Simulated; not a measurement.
# CH₂AsNO: up Jacob's ladder to CCSD(T)

How much do the methods differ for CH₂AsNO? The plan is to run it at one geometry with functionals of several rungs and with coupled cluster. The yardstick is the atomisation energy at the CCSD(T) limit.

Computed with an electronic-structure code, Gaussian basis. Level: functionals in def2-TZVPP, the program's frozen cores in correlated methods.

Levels to be run: LDA (SPW92), PBE-D4, revPBE-D4, BLYP-D4, r2SCAN-D4, B97M-V, PBE0-D4, B3LYP-D4, r2SCANh-D4, r2SCAN0-D4, HSE06-D4, BHLYP-D4, CAM-B3LYP-D4, LC-ωPBE, ωB97X-V, ωB97M-V, B2PLYP, PBE-QIDH; CCSD(T)/def2-SVP; CCSD(T)/def2-TZVPP; MP2/def2-QZVPP; extrapolation to the limit; RPA on PBE.

### 1 Structure used throughout

All runs share one geometry, relaxed beforehand with PBE0-D4 in a triple-zeta def2 set.

SMILES `C1=N[AsH]O1`, 6 atoms, charge 0, spin multiplicity 1.

Atoms are counted from 1 here; the program's logs count them from 0.

Bond lengths: C1–N2 1.280 Å, C1–O4 1.346 Å, C1–H5 1.091 Å, N2–As3 1.886 Å, As3–O4 1.885 Å, As3–H6 1.533 Å. Angles: N2–C1–O4 115.9°, N2–C1–H5 126.6°, O4–C1–H5 117.5°, C1–N2–As3 86.7°, N2–As3–O4 72.3°, N2–As3–H6 96.8°, O4–As3–H6 94.6°, C1–O4–As3 84.9°.

Geometry (Å):

```xyz
6

C     0.3585   -0.3188   -0.7369
N     0.2061    0.9460   -0.6118
As   -1.0619    0.5519    0.7274
O    -0.3456   -1.0826    0.1193
H     0.9916   -0.8293   -1.4644
H    -0.1067    0.6688    1.9203
```

### 2 LDA

This LDA is Slater exchange with PW92 correlation.

File in.yaml:

```yaml
crystal:
  periodic: [false, false, false]
  atoms:
    - {symbol: C, position_ang: [0.358461, -0.318768, -0.736950]}
    - {symbol: N, position_ang: [0.206144, 0.946020, -0.611771]}
    - {symbol: As, position_ang: [-1.061861, 0.551873, 0.727434]}
    - {symbol: O, position_ang: [-0.345633, -1.082617, 0.119263]}
    - {symbol: H, position_ang: [0.991561, -0.829301, -1.464405]}
    - {symbol: H, position_ang: [-0.106673, 0.668794, 1.920330]}
basis:
  gaussian: {orbitals: def2-TZVPP}
hamiltonian: {xc: lda}
output: {orbitals: {seedname: orbitals}}
```

Run with:

```bash
> dft run in.yaml --threads 2 --pin off --events-out ev --progress --plain --max-ram 4352MiB
```

The log of the run:

```text
Functional definition: SPW92
  name "SPW92"
  cite "Dirac, Proc. Camb. Phil. Soc. 26, 376 (1930) doi:10.1017/S0305004100016108"
  cite "Slater, Phys. Rev. 81, 385 (1951) doi:10.1103/PhysRev.81.385"
  cite "Perdew & Wang, Phys. Rev. B 45, 13244 (1992) doi:10.1103/PhysRevB.45.13244"
  exchange = slater_x
  correlation = pw_c
977 factors; their error is unknown
mean field evaluation 1: about -65312.1812 eV, gradient 7.6e1 eV
mean field evaluation 2: about -65171.2096 eV, gradient 2.0e2 eV
mean field evaluation 4: about -65320.2033 eV, gradient 4.0e1 eV
mean field evaluation 8: about -65323.2767 eV, gradient 4.2e-1 eV
mean field evaluation 16: about -65323.2612 eV, gradient 1.3e-3 eV
mean field -65323.26116289 eV, -2400.5855700394 hartree, gradient 6.8e-5 eV, S^2 0.000000; 0 other end points of the search recorded, 0 dependent functions left out
reference -65323.26119111 eV, -2400.5855710767 hartree; 28, 28 occupied and 141, 141 virtual orbitals, 977 factors
Total energy: -65323.26119111 eV, -2400.5855710767 hartree
```

It took 0.95 s on 2 threads of Arm Neoverse V2, shared host.

With the free atoms at this level, -65295.803 eV in sum, the atomisation energy is 2649.3 kJ/mol. HOMO -6.72 eV, LUMO -3.03 eV.

### 3 PBE-D4 (GGA)

Edit in.yaml of step 2 so:

```diff
@@ -11,3 +11,3 @@
   gaussian: {orbitals: def2-TZVPP}
-hamiltonian: {xc: lda}
-output: {orbitals: {seedname: orbitals}}
+hamiltonian: {xc: pbe, dispersion: d4}
+output: {forces: true, orbitals: {seedname: orbitals}}
```

Launched as before.

The log of the run, cut to the lines that bear on the results:

```text
Functional definition: PBE
  name "PBE"
  cite "Perdew, Burke & Ernzerhof, Phys. Rev. Lett. 77, 3865 (1996) doi:10.1103/PhysRevLett.77.3865"
  parent pbe
[...]
977 factors; their error is unknown
[...]
mean field -65434.54187622 eV, -2404.6750608256 hartree, gradient 1.7e-5 eV, S^2 0.000000; 0 other end points of the search recorded, 0 dependent functions left out
[...]
reference -65434.54190657 eV, -2404.6750619410 hartree; 28, 28 occupied and 141, 141 virtual orbitals, 977 factors
Total energy: -65434.67142247 eV, -2404.6798215625 hartree
Atom 0 at     0.358461    -0.318768    -0.736950 Å, force     0.322362    -0.337917    -0.371873 eV/Å
Atom 1 at     0.206144     0.946020    -0.611771 Å, force     0.268233     1.071482    -0.278358 eV/Å
Atom 2 at    -1.061861     0.551873     0.727434 Å, force    -0.760046     0.408542     0.335444 eV/Å
Atom 3 at    -0.345633    -1.082617     0.119263 Å, force    -0.143923    -1.032644     0.288193 eV/Å
Atom 4 at     0.991561    -0.829301    -1.464405 Å, force     0.134845    -0.127109    -0.161183 eV/Å
Atom 5 at    -0.106673     0.668794     1.920330 Å, force     0.178530     0.017646     0.187776 eV/Å
Dipole moment:    -0.125453    -0.063837     0.223517 e Å
```

Wall time 1.9 s (2 threads of Arm Neoverse V2, shared host).

With the free atoms at this level, -65410.928 eV in sum, the atomisation energy is 2290.9 kJ/mol. HOMO -6.54 eV, LUMO -2.76 eV.

### 4 revPBE-D4 (GGA)

Edit in.yaml of step 3 so:

```diff
@@ -11,3 +11,3 @@
   gaussian: {orbitals: def2-TZVPP}
-hamiltonian: {xc: pbe, dispersion: d4}
-output: {forces: true, orbitals: {seedname: orbitals}}
+hamiltonian: {xc: {name: revPBE}, dispersion: d4}
+output: {orbitals: {seedname: orbitals}}
```

The command is unchanged.

The log of the run:

```text
Functional definition: revPBE
  name "revPBE"
  cite "Zhang & Yang, Phys. Rev. Lett. 80, 890 (1998) doi:10.1103/PhysRevLett.80.890"
  cite "Perdew, Burke & Ernzerhof, Phys. Rev. Lett. 77, 3865 (1996) doi:10.1103/PhysRevLett.77.3865"
  parameter kappa = 1.245
  parameter beta = 0.06672455060314922
  exchange = pbe_x(kappa = kappa, mu = beta*pi^2/3)
  correlation = pbe_c(beta = beta)
977 factors; their error is unknown
mean field evaluation 1: about -65431.9175 eV, gradient 7.3e1 eV
mean field evaluation 2: about -65297.1137 eV, gradient 1.9e2 eV
mean field evaluation 4: about -65440.3311 eV, gradient 3.4e1 eV
mean field evaluation 8: about -65442.6072 eV, gradient 3.8e-1 eV
mean field evaluation 16: about -65442.5906 eV, gradient 9.7e-4 eV
mean field -65442.59061619 eV, -2404.9708465640 hartree, gradient 8.5e-5 eV, S^2 0.000000; 0 other end points of the search recorded, 0 dependent functions left out
reference -65442.59065419 eV, -2404.9708479605 hartree; 28, 28 occupied and 141, 141 virtual orbitals, 977 factors
Total energy: -65443.02181706 eV, -2404.9866929037 hartree
```

Run time: 1.6 s. Hardware: 2 threads of Arm Neoverse V2, shared host.

Atomisation energy: 2206.1 kJ/mol (free atoms -65420.158 eV, run apart). HOMO -6.47 eV, LUMO -2.65 eV.

### 5 BLYP-D4 (GGA)

Edit in.yaml of step 4 so:

```diff
@@ -11,3 +11,3 @@
   gaussian: {orbitals: def2-TZVPP}
-hamiltonian: {xc: {name: revPBE}, dispersion: d4}
+hamiltonian: {xc: {name: BLYP}, dispersion: d4}
 output: {orbitals: {seedname: orbitals}}
```

Same command.

The log of the run:

```text
Functional definition: BLYP
  name "BLYP"
  cite "Becke, Phys. Rev. A 38, 3098 (1988) doi:10.1103/PhysRevA.38.3098"
  cite "Lee, Yang & Parr, Phys. Rev. B 37, 785 (1988) doi:10.1103/PhysRevB.37.785"
  parameter beta = 0.0042
  parameter a = 0.04918
  parameter b = 0.132
  parameter c = 0.2533
  parameter d = 0.349
  exchange = b88_x(beta = beta)
  correlation = lyp_c(a = a, b = b, c = c, d = d)
977 factors; their error is unknown
mean field evaluation 1: about -65436.8029 eV, gradient 8.0e1 eV
mean field evaluation 2: about -65290.4703 eV, gradient 2.0e2 eV
mean field evaluation 4: about -65446.5724 eV, gradient 3.5e1 eV
mean field evaluation 8: about -65449.1056 eV, gradient 4.6e-1 eV
mean field evaluation 16: about -65449.0891 eV, gradient 1.0e-3 eV
mean field -65449.08914720 eV, -2405.2096631737 hartree, gradient 7.7e-5 eV, S^2 0.000000; 0 other end points of the search recorded, 0 dependent functions left out
reference -65449.08943487 eV, -2405.2096737455 hartree; 28, 28 occupied and 141, 141 virtual orbitals, 977 factors
Total energy: -65449.38617013 eV, -2405.2205785648 hartree
```

Wall time 1.6 s (2 threads of Arm Neoverse V2, shared host).

Atomisation energy: 2225.8 kJ/mol (free atoms -65426.317 eV, run apart). HOMO -6.41 eV, LUMO -2.66 eV.

### 6 r2SCAN-D4 (meta-GGA)

Edit in.yaml of step 5 so:

```diff
@@ -11,3 +11,3 @@
   gaussian: {orbitals: def2-TZVPP}
-hamiltonian: {xc: {name: BLYP}, dispersion: d4}
-output: {orbitals: {seedname: orbitals}}
+hamiltonian: {xc: r2scan, dispersion: d4}
+output: {forces: true, orbitals: {seedname: orbitals}}
```

Same command.

The log of the run, cut to the lines that bear on the results:

```text
Functional definition: r2SCAN
  name "r2SCAN"
  cite "Furness, Kaplan, Ning, Perdew & Sun, J. Phys. Chem. Lett. 11, 8208 (2020) doi:10.1021/acs.jpclett.0c02405"
  cite "Furness, Kaplan, Ning, Perdew & Sun, J. Phys. Chem. Lett. 11, 9248 (2020) doi:10.1021/acs.jpclett.0c03077"
  parent r2scan
[...]
977 factors; their error is unknown
[...]
mean field -65445.98450669 eV, -2405.0955697393 hartree, gradient 4.3e-5 eV, S^2 0.000000; 0 other end points of the search recorded, 0 dependent functions left out
[...]
reference -65445.98451526 eV, -2405.0955700543 hartree; 28, 28 occupied and 141, 141 virtual orbitals, 977 factors
Total energy: -65446.01273861 eV, -2405.0966072430 hartree
Atom 0 at     0.358461    -0.318768    -0.736950 Å, force     0.210685    -0.107016    -0.249176 eV/Å
Atom 1 at     0.206144     0.946020    -0.611771 Å, force     0.118669     0.452588    -0.113728 eV/Å
Atom 2 at    -1.061861     0.551873     0.727434 Å, force    -0.224858     0.135233     0.185987 eV/Å
Atom 3 at    -0.345633    -1.082617     0.119263 Å, force    -0.108172    -0.457173     0.187184 eV/Å
Atom 4 at     0.991561    -0.829301    -1.464405 Å, force    -0.009130    -0.016043     0.006816 eV/Å
Atom 5 at    -0.106673     0.668794     1.920330 Å, force     0.012805    -0.007589    -0.017083 eV/Å
Dipole moment:    -0.113863    -0.067183     0.224101 e Å
```

It took 4.1 s on 2 threads of Arm Neoverse V2, shared host.

Atomisation energy: 2165.5 kJ/mol (free atoms -65423.569 eV, run apart). HOMO -6.86 eV, LUMO -2.60 eV.

### 7 B97M-V (meta-GGA)

Edit in.yaml of step 6 so:

```diff
@@ -11,3 +11,3 @@
   gaussian: {orbitals: def2-TZVPP}
-hamiltonian: {xc: r2scan, dispersion: d4}
-output: {forces: true, orbitals: {seedname: orbitals}}
+hamiltonian: {xc: {name: B97M-V}}
+output: {orbitals: {seedname: orbitals}}
```

The command is unchanged.

The log of the run, cut to the lines that bear on the results:

```text
Functional definition: B97M-V
  name "B97M-V"
  cite "Mardirossian & Head-Gordon, J. Chem. Phys. 142, 074111 (2015) doi:10.1063/1.4907719"
  cite "Becke, J. Chem. Phys. 107, 8554 (1997) doi:10.1063/1.475007"
  cite "Vydrov & Van Voorhis, J. Chem. Phys. 133, 244103 (2010) doi:10.1063/1.3521275"
  # Of w^i u^j: cxij and so on, Table III.
[...]
  gx(w, u) = cx00 + cx01*u + cx02*u^2 + (cx10 + cx11*u)*w
  gss(w, u) = css00 + css02*u^2 + css10*w + (css32*w^3 + css42*w^4)*u^2
  gos(w, u) = cos00 + cos01*u + cos03*u^3 + cos10*w + cos32*w^3*u^2
[...]
      + integral(e_c_pw_mod_opposite_spin*gos(b97_w_opposite, b97_u_opposite)) + vv10(b, c)
977 factors; their error is unknown
[...]
mean field -65436.57924013 eV, -2404.7499325683 hartree, gradient 4.5e-5 eV, S^2 0.000000; 0 other end points of the search recorded, 0 dependent functions left out
reference -65436.57928443 eV, -2404.7499341963 hartree; 28, 28 occupied and 141, 141 virtual orbitals, 977 factors
Total energy: -65436.57928443 eV, -2404.7499341963 hartree
```

It took 7 s on 2 threads of Arm Neoverse V2, shared host.

Atomisation energy: 2178.7 kJ/mol (free atoms -65413.999 eV, run apart). HOMO -6.92 eV, LUMO -2.49 eV.

### 8 PBE0-D4 (hybrid)

Edit in.yaml of step 7 so:

```diff
@@ -11,3 +11,3 @@
   gaussian: {orbitals: def2-TZVPP}
-hamiltonian: {xc: {name: B97M-V}}
+hamiltonian: {xc: pbe0, dispersion: d4}
 output: {orbitals: {seedname: orbitals}}
```

The command is unchanged.

The log of the run:

```text
Functional definition: PBE0
  name "PBE0"
  cite "Adamo & Barone, J. Chem. Phys. 110, 6158 (1999) doi:10.1063/1.478522"
  cite "Perdew, Burke & Ernzerhof, Phys. Rev. Lett. 77, 3865 (1996) doi:10.1103/PhysRevLett.77.3865"
  parent pbe
  parameter a = 0.25
  parameter kappa = 0.804
  parameter beta = 0.06672455060314922
  exchange = (1 - a)*pbe_x(kappa = kappa, mu = beta*pi^2/3) + a*exact_x
  correlation = pbe_c(beta = beta)
1027 factors; their error is unknown
mean field evaluation 1: about -65428.6123 eV, gradient 6.1e1 eV
mean field evaluation 2: about -65406.7403 eV, gradient 1.1e2 eV
mean field evaluation 4: about -65435.8125 eV, gradient 2.9e0 eV
mean field evaluation 8: about -65435.8259 eV, gradient 1.5e-1 eV
mean field evaluation 16: about -65436.0815 eV, gradient 2.8e-4 eV
mean field -65436.08152157 eV, -2404.7316417487 hartree, gradient 7.6e-5 eV, S^2 0.000000; 0 other end points of the search recorded, 0 dependent functions left out
reference -65436.08154403 eV, -2404.7316425741 hartree; 28, 28 occupied and 141, 141 virtual orbitals, 1027 factors
Total energy: -65436.18830956 eV, -2404.7355661350 hartree
```

Run time: 2.2 s. Hardware: 2 threads of Arm Neoverse V2, shared host; peak memory 0.35 GiB.

With the free atoms at this level, -65413.693 eV in sum, the atomisation energy is 2170.4 kJ/mol. HOMO -7.91 eV, LUMO -1.83 eV.

### 9 B3LYP-D4 (hybrid)

B3LYP here takes the VWN-RPA correlation.

Edit in.yaml of step 8 so:

```diff
@@ -11,3 +11,3 @@
   gaussian: {orbitals: def2-TZVPP}
-hamiltonian: {xc: pbe0, dispersion: d4}
-output: {orbitals: {seedname: orbitals}}
+hamiltonian: {xc: {name: B3LYP}, dispersion: d4}
+output: {forces: true, orbitals: {seedname: orbitals}}
```

Launched as before.

The log of the run, cut to the lines that bear on the results:

```text
Functional definition: B3LYP
  name "B3LYP"
  cite "Stephens, Devlin, Chabalowski & Frisch, J. Phys. Chem. 98, 11623 (1994) doi:10.1021/j100096a001"
  cite "Becke, Phys. Rev. A 38, 3098 (1988) doi:10.1103/PhysRevA.38.3098"
  cite "Lee, Yang & Parr, Phys. Rev. B 37, 785 (1988) doi:10.1103/PhysRevB.37.785"
  cite "Vosko, Wilk & Nusair, Can. J. Phys. 58, 1200 (1980) doi:10.1139/p80-159"
[...]
1020 factors; their error is unknown
[...]
mean field -65449.69588064 eV, -2405.2319602163 hartree, gradient 4.4e-5 eV, S^2 0.000000; 0 other end points of the search recorded, 0 dependent functions left out
[...]
reference -65449.69609268 eV, -2405.2319680086 hartree; 28, 28 occupied and 141, 141 virtual orbitals, 1020 factors
Total energy: -65449.90861504 eV, -2405.2397780614 hartree
Atom 0 at     0.358461    -0.318768    -0.736950 Å, force     0.366715    -0.053309    -0.413696 eV/Å
Atom 1 at     0.206144     0.946020    -0.611771 Å, force     0.163129     0.107294    -0.178389 eV/Å
Atom 2 at    -1.061861     0.551873     0.727434 Å, force    -0.471583     0.280046     0.420687 eV/Å
Atom 3 at    -0.345633    -1.082617     0.119263 Å, force    -0.036087    -0.377942     0.072323 eV/Å
Atom 4 at     0.991561    -0.829301    -1.464405 Å, force    -0.043925     0.032445     0.051029 eV/Å
Atom 5 at    -0.106673     0.668794     1.920330 Å, force     0.021751     0.011467     0.048045 eV/Å
Dipole moment:    -0.136858    -0.048053     0.225059 e Å
```

Run time: 2.9 s. Hardware: 2 threads of Arm Neoverse V2, shared host; peak memory 0.35 GiB.

With the free atoms at this level, -65427.405 eV in sum, the atomisation energy is 2171.3 kJ/mol. HOMO -7.68 eV, LUMO -2.09 eV.

### 10 r2SCANh-D4 (hybrid)

Edit in.yaml of step 9 so:

```diff
@@ -11,3 +11,3 @@
   gaussian: {orbitals: def2-TZVPP}
-hamiltonian: {xc: {name: B3LYP}, dispersion: d4}
-output: {forces: true, orbitals: {seedname: orbitals}}
+hamiltonian: {xc: {name: r2SCANh}, dispersion: d4}
+output: {orbitals: {seedname: orbitals}}
```

The command is unchanged.

The log of the run, cut to the lines that bear on the results:

```text
Functional definition: r2SCANh
  name "r2SCANh"
  cite "Bursch, Neugebauer, Ehlert & Grimme, J. Chem. Phys. 156, 134105 (2022) doi:10.1063/5.0086040"
  cite "Furness, Kaplan, Ning, Perdew & Sun, J. Phys. Chem. Lett. 11, 8208 (2020) doi:10.1021/acs.jpclett.0c02405"
  cite "Furness, Kaplan, Ning, Perdew & Sun, J. Phys. Chem. Lett. 11, 9248 (2020) doi:10.1021/acs.jpclett.0c03077"
  parent r2scan
[...]
989 factors; their error is unknown
[...]
mean field -65445.47358887 eV, -2405.0767938558 hartree, gradient 1.1e-5 eV, S^2 0.000000; 0 other end points of the search recorded, 0 dependent functions left out
reference -65445.47359674 eV, -2405.0767941450 hartree; 28, 28 occupied and 141, 141 virtual orbitals, 989 factors
Total energy: -65445.50371497 eV, -2405.0779009694 hartree
```

Run time: 4.2 s. Hardware: 2 threads of Arm Neoverse V2, shared host; peak memory 0.37 GiB.

With the free atoms at this level, -65423.459 eV in sum, the atomisation energy is 2127.0 kJ/mol. HOMO -7.37 eV, LUMO -2.25 eV.

### 11 r2SCAN0-D4 (hybrid)

Edit in.yaml of step 10 so:

```diff
@@ -11,3 +11,3 @@
   gaussian: {orbitals: def2-TZVPP}
-hamiltonian: {xc: {name: r2SCANh}, dispersion: d4}
+hamiltonian: {xc: {name: r2SCAN0}, dispersion: d4}
 output: {orbitals: {seedname: orbitals}}
```

Same command.

The log of the run, cut to the lines that bear on the results:

```text
Functional definition: r2SCAN0
  name "r2SCAN0"
  cite "Bursch, Neugebauer, Ehlert & Grimme, J. Chem. Phys. 156, 134105 (2022) doi:10.1063/5.0086040"
  cite "Furness, Kaplan, Ning, Perdew & Sun, J. Phys. Chem. Lett. 11, 8208 (2020) doi:10.1021/acs.jpclett.0c02405"
  cite "Furness, Kaplan, Ning, Perdew & Sun, J. Phys. Chem. Lett. 11, 9248 (2020) doi:10.1021/acs.jpclett.0c03077"
  parent r2scan
[...]
1027 factors; their error is unknown
[...]
mean field -65444.74982718 eV, -2405.0501961043 hartree, gradient 2.1e-5 eV, S^2 0.000000; 0 other end points of the search recorded, 0 dependent functions left out
reference -65444.74983400 eV, -2405.0501963550 hartree; 28, 28 occupied and 141, 141 virtual orbitals, 1027 factors
Total energy: -65444.78336812 eV, -2405.0514287110 hartree
```

It took 3.7 s on 2 threads of Arm Neoverse V2, shared host; peak memory 0.37 GiB.

Atomisation energy: 2071.8 kJ/mol (free atoms -65423.311 eV, run apart). HOMO -8.11 eV, LUMO -1.75 eV.

### 12 HSE06-D4 (hybrid)

HSE06 is the plane-wave form, built on full-range PBE exchange.

Edit in.yaml of step 11 so:

```diff
@@ -11,3 +11,3 @@
   gaussian: {orbitals: def2-TZVPP}
-hamiltonian: {xc: {name: r2SCAN0}, dispersion: d4}
+hamiltonian: {xc: hse06, dispersion: d4}
 output: {orbitals: {seedname: orbitals}}
```

The command is unchanged.

The log of the run, cut to the lines that bear on the results:

```text
Functional definition: HSE06
  name "HSE06"
  cite "Heyd, Scuseria & Ernzerhof, J. Chem. Phys. 118, 8207 (2003) doi:10.1063/1.1564060"
  cite "Krukau, Vydrov, Izmaylov & Scuseria, J. Chem. Phys. 125, 224106 (2006) doi:10.1063/1.2404663"
  cite "Heyd & Scuseria, J. Chem. Phys. 120, 7274 (2004) doi:10.1063/1.1668634"
  cite "Ernzerhof & Perdew, J. Chem. Phys. 109, 3313 (1998) doi:10.1063/1.476928"
  cite "Perdew, Burke & Ernzerhof, Phys. Rev. Lett. 77, 3865 (1996) doi:10.1103/PhysRevLett.77.3865"
  parent pbe
[...]
  # The whole range is PBE's own exchange, as in plane waves. The composition of these papers is wPBEh.
[...]
1027 factors; their error is unknown
75 factors; integrals over basis functions are off by at most 3.7e-7 eV
[...]
mean field -65435.92160150 eV, -2404.7257647944 hartree, gradient 5.2e-5 eV, S^2 0.000000; 0 other end points of the search recorded, 0 dependent functions left out
reference -65435.92163144 eV, -2404.7257658949 hartree; 28, 28 occupied and 141, 141 virtual orbitals, 1027 factors
Total energy: -65436.02059468 eV, -2404.7294027267 hartree
```

Run time: 2.5 s. Hardware: 2 threads of Arm Neoverse V2, shared host; peak memory 0.37 GiB.

With the free atoms at this level, -65413.508 eV in sum, the atomisation energy is 2172.2 kJ/mol. HOMO -7.51 eV, LUMO -2.22 eV.

### 13 BHLYP-D4 (hybrid)

Edit in.yaml of step 12 so:

```diff
@@ -11,3 +11,3 @@
   gaussian: {orbitals: def2-TZVPP}
-hamiltonian: {xc: hse06, dispersion: d4}
+hamiltonian: {xc: {name: BHLYP}, dispersion: d4}
 output: {orbitals: {seedname: orbitals}}
```

Launched as before.

The log of the run:

```text
Functional definition: BHLYP
  name "BHLYP"
  cite "Becke, J. Chem. Phys. 98, 1372 (1993) doi:10.1063/1.464304"
  cite "Becke, Phys. Rev. A 38, 3098 (1988) doi:10.1103/PhysRevA.38.3098"
  cite "Lee, Yang & Parr, Phys. Rev. B 37, 785 (1988) doi:10.1103/PhysRevB.37.785"
  parameter a = 0.5
  exchange = (1 - a)*b88_x + a*exact_x
  correlation = lyp_c
1143 factors; their error is unknown
mean field evaluation 1: about -65439.2713 eV, gradient 5.4e1 eV
mean field evaluation 2: about -65435.3837 eV, gradient 6.9e1 eV
mean field evaluation 4: about -65444.9040 eV, gradient 1.7e0 eV
mean field evaluation 8: about -65445.4305 eV, gradient 8.6e-1 eV
mean field evaluation 16: about -65445.4310 eV, gradient 6.3e-5 eV
mean field -65445.43103168 eV, -2405.0752299080 hartree, gradient 6.3e-5 eV, S^2 0.000000; 0 other end points of the search recorded, 0 dependent functions left out
reference -65445.43117473 eV, -2405.0752351648 hartree; 28, 28 occupied and 141, 141 virtual orbitals, 1143 factors
Total energy: -65445.59142641 eV, -2405.0811243054 hartree
```

Wall time 2 s (2 threads of Arm Neoverse V2, shared host); peak memory 0.34 GiB.

With the free atoms at this level, -65424.681 eV in sum, the atomisation energy is 2017.5 kJ/mol. HOMO -9.05 eV, LUMO -0.86 eV.

### 14 CAM-B3LYP-D4 (range-separated)

Edit in.yaml of step 13 so:

```diff
@@ -11,3 +11,3 @@
   gaussian: {orbitals: def2-TZVPP}
-hamiltonian: {xc: {name: BHLYP}, dispersion: d4}
+hamiltonian: {xc: {name: CAM-B3LYP}, dispersion: d4}
 output: {orbitals: {seedname: orbitals}}
```

Launched as before.

The log of the run, cut to the lines that bear on the results:

```text
Functional definition: CAM-B3LYP
  name "CAM-B3LYP"
  cite "Yanai, Tew & Handy, Chem. Phys. Lett. 393, 51 (2004) doi:10.1016/j.cplett.2004.06.011"
  cite "Iikura, Tsuneda, Yanai & Hirao, J. Chem. Phys. 115, 3540 (2001) doi:10.1063/1.1383587"
  cite "Becke, Phys. Rev. A 38, 3098 (1988) doi:10.1103/PhysRevA.38.3098"
  cite "Lee, Yang & Parr, Phys. Rev. B 37, 785 (1988) doi:10.1103/PhysRevB.37.785"
  cite "Vosko, Wilk & Nusair, Can. J. Phys. 58, 1200 (1980) doi:10.1139/p80-159"
[...]
  # Exact exchange under (alpha + beta erf(omega r))/r, Becke's under what is left of 1/r.
[...]
1013 factors; their error is unknown
220 factors; integrals over basis functions are off by at most 1.1e-5 eV
[...]
mean field -65450.02934467 eV, -2405.2442147934 hartree, gradient 4.3e-5 eV, S^2 0.000000; 0 other end points of the search recorded, 0 dependent functions left out
reference -65450.02944787 eV, -2405.2442185857 hartree; 28, 28 occupied and 141, 141 virtual orbitals, 1013 factors
Total energy: -65450.13675580 eV, -2405.2481620797 hartree
```

Run time: 2.3 s. Hardware: 2 threads of Arm Neoverse V2, shared host; peak memory 0.4 GiB.

Atomisation energy: 2172.1 kJ/mol (free atoms -65427.624 eV, run apart). HOMO -9.26 eV, LUMO -0.76 eV.

[end of part 1 of 2]
